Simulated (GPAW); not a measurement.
Crystal: InSb3.

```
Sb In
1.0
     4.80637    0.00000    0.00000
     0.00000    4.80637    0.00000
     0.00000    0.00000    4.80637
Sb In
3 1
Direct
  0.50000 0.50000 0.00000
  0.00000 0.50000 0.50000
  0.50000 0.00000 0.50000
  0.00000 0.00000 0.00000
```

The cell comes from a database or a generator and needn't be the stable form of this composition.

```yaml
Program: GPAW 26.7.0
Task: relaxation of cell and atoms
Functional: PBEsol
Dispersion: D3(BJ)+ATM
Potentials_or_basis: PAW data sets generated in the run's folder for this functional
Cutoff: 600 eV
Basis: pw
k_mesh: 5 × 5 × 5
Occupations: fermi-dirac, width 0.05 eV
Spin: no spin polarisation
```

At the start: pressure -5.2 GPa; volume 27.76 Å³/atom.

Task: Where does the relaxation end?

Result: Over 4 steps the energy falls by 44.7 meV/atom and the volume is 25.28 Å³/atom (-8.9 %); space group Pm-3m (No. 221, to 0.05 Å).

The path:
```csv
step,energy change (eV),largest force (eV/Å),pressure (GPa),volume (Å³)
1,0.0000,0.0000,-5.23,111.03
2,-0.0335,0.0000,-4.80,109.96
3,-0.1747,0.0000,0.91,99.66
4,-0.1786,0.0000,-0.10,101.11
```

Final structure:
```xyz
4
Lattice="4.6586 0.0000 0.0000 0.0000 4.6586 0.0000 0.0000 0.0000 4.6586" Properties=species:S:1:pos:R:3 pbc="T T T"
Sb    2.3293    2.3293    0.0000
Sb    0.0000    2.3293    2.3293
Sb    2.3293    0.0000    2.3293
In    0.0000    0.0000    0.0000
```

Caveat: the real-space grid changes only in steps as the cell moves; pairwise dispersion overbinds metals, which lowers pressure and volume.

The GPAW run behind this (4 atoms in its input) took 98 s of wall time on one thread of Arm Neoverse V2. The host was shared with other jobs.
